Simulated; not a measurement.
# Si2GeF8: single points with varied inputs, part 2 of 2

Gaussian basis; the settings change from run to run. The steps go on from the part before.

## 7. wB97M-V/aug-cc-pVDZ

Set apart from the defaults: multiplicity 3, atoms shaken by 0.08 Å, the search for lower states set to light.

in.yaml reads:

```yaml
crystal:
  periodic: [false, false, false]
  atoms:
    - {symbol: F, position_ang: [-2.654479, 1.047705, 0.787663]}
    - {symbol: Si, position_ang: [-1.348673, 0.671954, 1.615582]}
    - {symbol: F, position_ang: [-1.152159, 1.901614, 2.506282]}
    - {symbol: F, position_ang: [-1.202247, -0.664657, 2.198457]}
    - {symbol: Ge, position_ang: [0.659045, 0.438543, 0.187836]}
    - {symbol: F, position_ang: [1.959814, 0.181446, 1.105766]}
    - {symbol: F, position_ang: [0.824970, 2.118208, -0.632761]}
    - {symbol: Si, position_ang: [0.746319, -1.018348, -1.666923]}
    - {symbol: F, position_ang: [-0.560603, -0.888153, -2.703579]}
    - {symbol: F, position_ang: [2.025954, -1.113333, -2.351499]}
    - {symbol: F, position_ang: [0.594007, -2.479928, -0.921587]}
basis:
  gaussian: {orbitals: aug-cc-pVDZ}
magnetization: {spin_polarized: true, initial_magnetization: 2}
hamiltonian: {xc: {name: wB97M-V}}
scf: {lower_state_search: light}
output: {forces: true}
```

Launch:

```sh
dft run in.yaml --threads 4 --pin off --events-out ev --progress --plain --max-ram 66560MiB --backend cuda --devices 0, --max-vram 37GiB
```

What it wrote:

```text
Functional definition: wB97M-V
  name "wB97M-V"
  cite "Mardirossian & Head-Gordon, J. Chem. Phys. 144, 214110 (2016) doi:10.1063/1.4952647"
  cite "Becke, J. Chem. Phys. 107, 8554 (1997) doi:10.1063/1.475007"
  cite "Vydrov & Van Voorhis, J. Chem. Phys. 133, 244103 (2010) doi:10.1063/1.3521275"
  # Of w^i u^j: cxij and so on, Table III.
  parameter omega = 0.3/bohr
  parameter cx = 0.15
  parameter cx01 = 1.007
  parameter cx10 = 0.259
  parameter css00 = 0.443
  parameter css04 = -1.437
  parameter css10 = -4.535
  parameter css20 = -3.390
  parameter css43 = 4.278
  parameter cos00 = 1.000
  parameter cos10 = 1.358
  parameter cos20 = 2.924
  parameter cos21 = -8.812
  parameter cos60 = -1.390
  parameter cos61 = 9.142
  parameter b = 6.0
  parameter c = 0.01
  gx(w, u) = 1 - cx + cx01*u + cx10*w
  gss(w, u) = css00 + css04*u^4 + css10*w + css20*w^2 + css43*w^4*u^3
  gos(w, u) = cos00 + cos10*w + (cos20 + cos21*u)*w^2 + (cos60 + cos61*u)*w^6
  exchange = spin_sum(e_x_unif_sr(omega)*gx(b97_w, b97_u_x)) + cx*exact_x_sr(omega) + exact_x_lr(omega)
  correlation = spin_sum(e_c_pw_mod_same_spin*gss(b97_w, b97_u_same))
      + integral(e_c_pw_mod_opposite_spin*gos(b97_w_opposite, b97_u_opposite)) + vv10(b, c)
2642 factors; integrals over basis functions are off by at most 2.5e-4 eV
741 factors; integrals over basis functions are off by at most 8.5e-6 eV
mean field evaluation 1: about -93994.5604 eV, gradient 5.7e1 eV
mean field evaluation 2: about -93988.2188 eV, gradient 7.7e1 eV
mean field evaluation 4: about -94005.7806 eV, gradient 3.1e0 eV
mean field evaluation 8: about -94005.9808 eV, gradient 6.9e-1 eV
mean field evaluation 16: about -94006.0996 eV, gradient 1.4e-1 eV
mean field evaluation 32: about -94006.5238 eV, gradient 1.3e-4 eV
mean field -94006.52376154 eV, -3454.6760283260 hartree, gradient 2.3e-5 eV, S^2 2.004198; 4 other end points of the search recorded, 0 dependent functions left out
the calculation of the forces begins
reference -94006.52387848 eV, -3454.6760326237 hartree; 67, 65 occupied and 207, 209 virtual orbitals, 2642 factors
Total energy: -94006.52387848 eV, -3454.6760326237 hartree
Atom 0 at    -2.654479     1.047705     0.787663 Å, force    -0.742443    -0.646019    -0.495568 eV/Å
Atom 1 at    -1.348673     0.671954     1.615582 Å, force     0.075946     5.326949    -5.052727 eV/Å
Atom 2 at    -1.152159     1.901614     2.506282 Å, force     0.239802     2.658827     3.088183 eV/Å
Atom 3 at    -1.202247    -0.664657     2.198457 Å, force     0.083774    -6.583642     3.308980 eV/Å
Atom 4 at     0.659045     0.438543     0.187836 Å, force    -4.248494     1.799147    -3.704693 eV/Å
Atom 5 at     1.959814     0.181446     1.105766 Å, force     4.247386    -0.501713     3.017136 eV/Å
Atom 6 at     0.824970     2.118208    -0.632761 Å, force    -0.274359    -1.663493     0.994636 eV/Å
Atom 7 at     0.746319    -1.018348    -1.666923 Å, force    -8.133583    -0.060290     2.500610 eV/Å
Atom 8 at    -0.560603    -0.888153    -2.703579 Å, force     1.058433    -0.067724     1.055221 eV/Å
Atom 9 at     2.025954    -1.113333    -2.351499 Å, force     7.751978    -0.832926    -4.500628 eV/Å
Atom 10 at     0.594007    -2.479928    -0.921587 Å, force    -0.058440     0.570884    -0.211150 eV/Å
Dipole moment:    -0.322865    -0.214238     0.548798 e Å
```

It took 39 s on 1 × H100 (card shared with other runs) with 4 threads of AMD EPYC 7R13, shared host; peak host memory 1.4 GiB.

Largest force 9.002 eV/Å, dipole 3.23 D, ⟨S²⟩ 2.004.

## 8. BHLYP/STO-3G

This run has multiplicity 3, atoms shaken by 0.15 Å.

in.yaml reads:

```yaml
crystal:
  periodic: [false, false, false]
  atoms:
    - {symbol: F, position_ang: [-2.370232, 0.978663, 0.635271]}
    - {symbol: Si, position_ang: [-1.199918, 0.576937, 1.677564]}
    - {symbol: F, position_ang: [-0.927765, 1.928648, 2.651020]}
    - {symbol: F, position_ang: [-1.587851, -0.434293, 2.617137]}
    - {symbol: Ge, position_ang: [0.592430, 0.644169, 0.157916]}
    - {symbol: F, position_ang: [2.328711, 0.373793, 0.952186]}
    - {symbol: F, position_ang: [0.640733, 2.032887, -0.526837]}
    - {symbol: Si, position_ang: [0.892519, -1.050962, -1.718413]}
    - {symbol: F, position_ang: [-0.580621, -0.757101, -2.599985]}
    - {symbol: F, position_ang: [1.972518, -1.182716, -2.492846]}
    - {symbol: F, position_ang: [0.502731, -2.380555, -0.832246]}
basis:
  gaussian: {orbitals: STO-3G}
magnetization: {spin_polarized: true, initial_magnetization: 2}
hamiltonian: {xc: {name: BHLYP}}
output: {forces: true}
```

Launch:

```sh
dft run in.yaml --threads 4 --pin off --events-out ev --progress --plain --max-ram 66560MiB --backend cpu
```

What it wrote (excerpt; [...] marks lines left out):

```text
Functional definition: BHLYP
  name "BHLYP"
  cite "Becke, J. Chem. Phys. 98, 1372 (1993) doi:10.1063/1.464304"
  cite "Becke, Phys. Rev. A 38, 3098 (1988) doi:10.1103/PhysRevA.38.3098"
  cite "Lee, Yang & Parr, Phys. Rev. B 37, 785 (1988) doi:10.1103/PhysRevB.37.785"
[...]
956 factors; integrals over basis functions are off by at most 3.1e-5 eV
[...]
mean field -92849.24914216 eV, -3412.1469704929 hartree, gradient 6.8e-5 eV, S^2 2.015366; 2 other end points of the search recorded, 0 dependent functions left out
[...]
reference -92849.24926558 eV, -3412.1469750284 hartree; 67, 65 occupied and 9, 11 virtual orbitals, 956 factors
Total energy: -92849.24926558 eV, -3412.1469750284 hartree
Atom 0 at    -2.370232     0.978663     0.635271 Å, force    -0.700925    -0.262936     0.414881 eV/Å
Atom 1 at    -1.199918     0.576937     1.677564 Å, force     3.865577    10.260044    -4.651171 eV/Å
Atom 2 at    -0.927765     1.928648     2.651020 Å, force    -0.841418    -1.018712    -0.694733 eV/Å
Atom 3 at    -1.587851    -0.434293     2.617137 Å, force    -3.337647    -7.857928     6.543437 eV/Å
Atom 4 at     0.592430     0.644169     0.157916 Å, force     2.095967    -2.930407     4.712728 eV/Å
Atom 5 at     2.328711     0.373793     0.952186 Å, force    -3.545650     1.000161    -1.817590 eV/Å
Atom 6 at     0.640733     2.032887    -0.526837 Å, force     0.795043     3.117111    -1.055255 eV/Å
Atom 7 at     0.892519    -1.050962    -1.718413 Å, force   -18.047663     2.352469     9.986308 eV/Å
Atom 8 at    -0.580621    -0.757101    -2.599985 Å, force     2.194145    -0.835116     0.969789 eV/Å
Atom 9 at     1.972518    -1.182716    -2.492846 Å, force    17.204138    -3.928301   -13.658862 eV/Å
Atom 10 at     0.502731    -2.380555    -0.832246 Å, force     0.318433     0.103615    -0.749531 eV/Å
Dipole moment:     0.191642    -0.191539    -0.205695 e Å
```

It took 3.4 s on 4 threads of AMD EPYC 7R13, shared host; peak memory 0.45 GiB.

Largest force 22.315 eV/Å, dipole 1.63 D, ⟨S²⟩ 2.015.

## 9. r2SCAN/def2-mTZVP

Options: D3(BJ) with three-body dispersion.

in.yaml reads:

```yaml
crystal:
  periodic: [false, false, false]
  atoms:
    - {symbol: F, position_ang: [-2.544783, 0.982118, 0.740553]}
    - {symbol: Si, position_ang: [-1.242480, 0.693963, 1.575400]}
    - {symbol: F, position_ang: [-1.034578, 1.855826, 2.610538]}
    - {symbol: F, position_ang: [-1.445924, -0.655705, 2.358117]}
    - {symbol: Ge, position_ang: [0.627006, 0.488231, 0.095339]}
    - {symbol: F, position_ang: [2.028731, 0.242384, 1.079785]}
    - {symbol: F, position_ang: [0.861733, 2.035476, -0.643156]}
    - {symbol: Si, position_ang: [0.702989, -1.142700, -1.654563]}
    - {symbol: F, position_ang: [-0.498761, -0.910747, -2.643341]}
    - {symbol: F, position_ang: [2.047678, -1.062582, -2.460818]}
    - {symbol: F, position_ang: [0.563889, -2.583364, -1.037252]}
basis:
  gaussian: {orbitals: def2-mTZVP}
hamiltonian: {xc: {name: r2SCAN}, dispersion: d3bjatm}
```

Launched as before.

What it wrote:

```text
Functional definition: r2SCAN
  name "r2SCAN"
  cite "Furness, Kaplan, Ning, Perdew & Sun, J. Phys. Chem. Lett. 11, 8208 (2020) doi:10.1021/acs.jpclett.0c02405"
  cite "Furness, Kaplan, Ning, Perdew & Sun, J. Phys. Chem. Lett. 11, 9248 (2020) doi:10.1021/acs.jpclett.0c03077"
  parent r2scan
  parameter k0 = 0.174
  parameter k1 = 0.065
  parameter a1 = 4.9479
  exchange = r2scan_x(k0 = k0, k1 = k1, a1 = a1)
  correlation = r2scan_c
1915 factors; their error is unknown
mean field evaluation 1: about -94009.0896 eV, gradient 9.5e1 eV
mean field evaluation 2: about -93969.9160 eV, gradient 1.9e2 eV
mean field evaluation 4: about -94020.6044 eV, gradient 9.2e0 eV
mean field evaluation 8: about -94020.7268 eV, gradient 4.0e-1 eV
mean field evaluation 16: about -94020.7043 eV, gradient 5.1e-4 eV
mean field -94020.70426004 eV, -3455.1971520341 hartree, gradient 3.8e-5 eV, S^2 0.000000; 0 other end points of the search recorded, 0 dependent functions left out
reference -94020.70427231 eV, -3455.1971524850 hartree; 66, 66 occupied and 166, 166 virtual orbitals, 1915 factors
Total energy: -94020.78620735 eV, -3455.2001635424 hartree
```

It took 4.9 s on 4 threads of AMD EPYC 7R13, shared host; peak memory 0.47 GiB.

## 10. HSE06/aug-cc-pVTZ

This run has relativity set to scalar, the search for lower states set to off.

in.yaml, as its differences from that of step 9:

```diff
@@ -15,3 +15,5 @@
 basis:
-  gaussian: {orbitals: def2-mTZVP}
-hamiltonian: {xc: {name: r2SCAN}, dispersion: d3bjatm}
+  gaussian: {orbitals: aug-cc-pVTZ}
+hamiltonian: {xc: {name: HSE06}, pseudopotentials: {relativity: scalar}}
+scf: {lower_state_search: off}
+output: {forces: true}
```

Launch:

```sh
dft run in.yaml --threads 4 --pin off --events-out ev --progress --plain --max-ram 66560MiB --backend cuda --devices 0, --max-vram 37GiB
```

What it wrote (excerpt; [...] marks lines left out):

```text
Functional definition: HSE06
  name "HSE06"
  cite "Heyd, Scuseria & Ernzerhof, J. Chem. Phys. 118, 8207 (2003) doi:10.1063/1.1564060"
  cite "Krukau, Vydrov, Izmaylov & Scuseria, J. Chem. Phys. 125, 224106 (2006) doi:10.1063/1.2404663"
  cite "Heyd & Scuseria, J. Chem. Phys. 120, 7274 (2004) doi:10.1063/1.1668634"
  cite "Ernzerhof & Perdew, J. Chem. Phys. 109, 3313 (1998) doi:10.1063/1.476928"
  cite "Perdew, Burke & Ernzerhof, Phys. Rev. Lett. 77, 3865 (1996) doi:10.1103/PhysRevLett.77.3865"
  parent pbe
[...]
  # The whole range is PBE's own exchange, as in plane waves. The composition of these papers is wPBEh.
[...]
2897 factors; their error is unknown
143 factors; integrals over basis functions are off by at most 1.2e-6 eV
[...]
Atom 2 at    -1.034578     1.855826     2.610538 Å, force     0.036200     0.207359     0.184131 eV/Å
Atom 3 at    -1.445924    -0.655705     2.358117 Å, force    -0.043706    -0.231160     0.139860 eV/Å
Atom 4 at     0.627006     0.488231     0.095339 Å, force     0.183554     0.146345     0.028147 eV/Å
Atom 5 at     2.028731     0.242384     1.079785 Å, force    -0.342939     0.021925    -0.220153 eV/Å
Atom 6 at     0.861733     2.035476    -0.643156 Å, force    -0.090082    -0.366218     0.154501 eV/Å
Atom 7 at     0.702989    -1.142700    -1.654563 Å, force    -0.003146     0.420079     0.438893 eV/Å
Atom 8 at    -0.498761    -0.910747    -2.643341 Å, force    -0.206319     0.032181    -0.176290 eV/Å
Atom 9 at     2.047678    -1.062582    -2.460818 Å, force     0.239637     0.013491    -0.143662 eV/Å
Atom 10 at     0.563889    -2.583364    -1.037252 Å, force    -0.025171    -0.253524     0.098345 eV/Å
Dipole moment:    -0.218231    -0.173714    -0.032821 e Å
Checks for a lower state left out: stability, starts, cluster_reference, orbital_swaps, neighbouring_geometries, increment
```

It took 14 s on 1 × H100 (card shared with other runs) with 4 threads of AMD EPYC 7R13, shared host; peak host memory 1.4 GiB.

Largest force 0.608 eV/Å, dipole 1.35 D.

## 11. The runs in one table

```tsv
level	charge	multiplicity	geometry	functions	energy (eV)	time
r2SCAN50/6-31G	0	1	relaxed	127	-93983.014	4.8 s
wPBEh/6-31G*	0	1	relaxed	193	-93980.774	4.2 s
r2SCAN50/def2-TZVPD	0	1	relaxed	460	-94015.367	11 s
RPA/cc-pVDZ	1	2	relaxed	175	-93896.705	23 s
r2SCANh/def2-TZVP	0	1	relaxed, point charge	370	-94020.581	7 s
wB97M-V/aug-cc-pVDZ	0	3	shaken	274	-94006.524	39 s
BHLYP/STO-3G	0	3	shaken	76	-92849.249	3.4 s
r2SCAN/def2-mTZVP	0	1	relaxed	232	-94020.786	4.9 s
HSE06/aug-cc-pVTZ	0	1	relaxed	527	-94511.003	14 s
```

## 12. Results

What follows sums up all 2 parts.

| quantity | value |
| --- | --- |
| runs | 9 |
| quickest | BHLYP/STO-3G, 3.4 s |
| slowest | wB97M-V/aug-cc-pVDZ, 39 s |
| spread of total energies, same state and geometry | 530.2 eV |
| dipole, same state and geometry | 1.10 to 1.40 D |

wB97M-V/aug-cc-pVDZ took 11 times as long as BHLYP/STO-3G. The jobs differ in tasks and options as well as level. The totals spread over 530 eV; they can't be compared across methods or bases. Some of these runs are scalar-relativistic and others not, which shifts the totals of all-electron atoms past neon by several eV an atom and more; core potentials, where a basis has them, take the core out of the total altogether. At the PBE0-D4/def2-TZVP geometry and in the same state, the sound runs without point charges leave forces up to 3.43 eV/Å (r2SCAN50/6-31G). At that geometry and state the dipole changes by 27 % between the lowest and highest value.
